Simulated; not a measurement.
# TaCo (Pm-3m): equation of state

How stiff is TaCo in PBEsol, and what volume does it want? The cell is scaled to several volumes.

Program: an electronic-structure code. These are calculated values, not measurements. Logs are shortened: lines on timing, memory, paths and dates and some standing lists are left out, and cuts for length are marked.

### 1 The crystal as given

It takes space group Pm-3m (No. 221, cubic). The conventional cell has a = 3.068 Å, b = 3.068 Å, c = 3.068 Å, α = 90.00°, β = 90.00°, γ = 90.00°. Ta (site symmetry m-3m) has 8 Co at 2.66 Å as nearest neighbours. Co (site symmetry m-3m) is surrounded by 8 Ta at 2.66 Å.

The cell comes from a database or a generator and needn't be the stable form of this composition.

### 2 Equation of state, PBEsol, collinear spin, ferromagnetic start

Potentials or basis: all-electron LAPW, scalar-relativistic.

This step only gathers the single runs of the series.

Results:

* Equilibrium volume: 14.03 Å³/atom (rough: see the caveat)
* Bulk modulus: 207 GPa (rough)

Energy against volume, from the lowest point:
| volume (Å³/atom) | energy (meV/atom) |
| --- | --- |
| 13.578 | 9.23 |
| 13.867 | 0.81 |
| 14.156 | 0.00 |
| 14.445 | 6.84 |
| 14.733 | 20.87 |
| 15.022 | 41.45 |
| 15.311 | 67.98 |

Caveat: the fit is doubtful: noisy points or a state that changes with volume. The run has no spin-orbit coupling, so splittings on Ta are missing.

The PBEsol equation of state behind this (2 atoms in its input) needed 3 min on 2 threads of Intel Xeon Platinum 8488C (Sapphire Rapids). The host was shared with other jobs. The program was a development build.
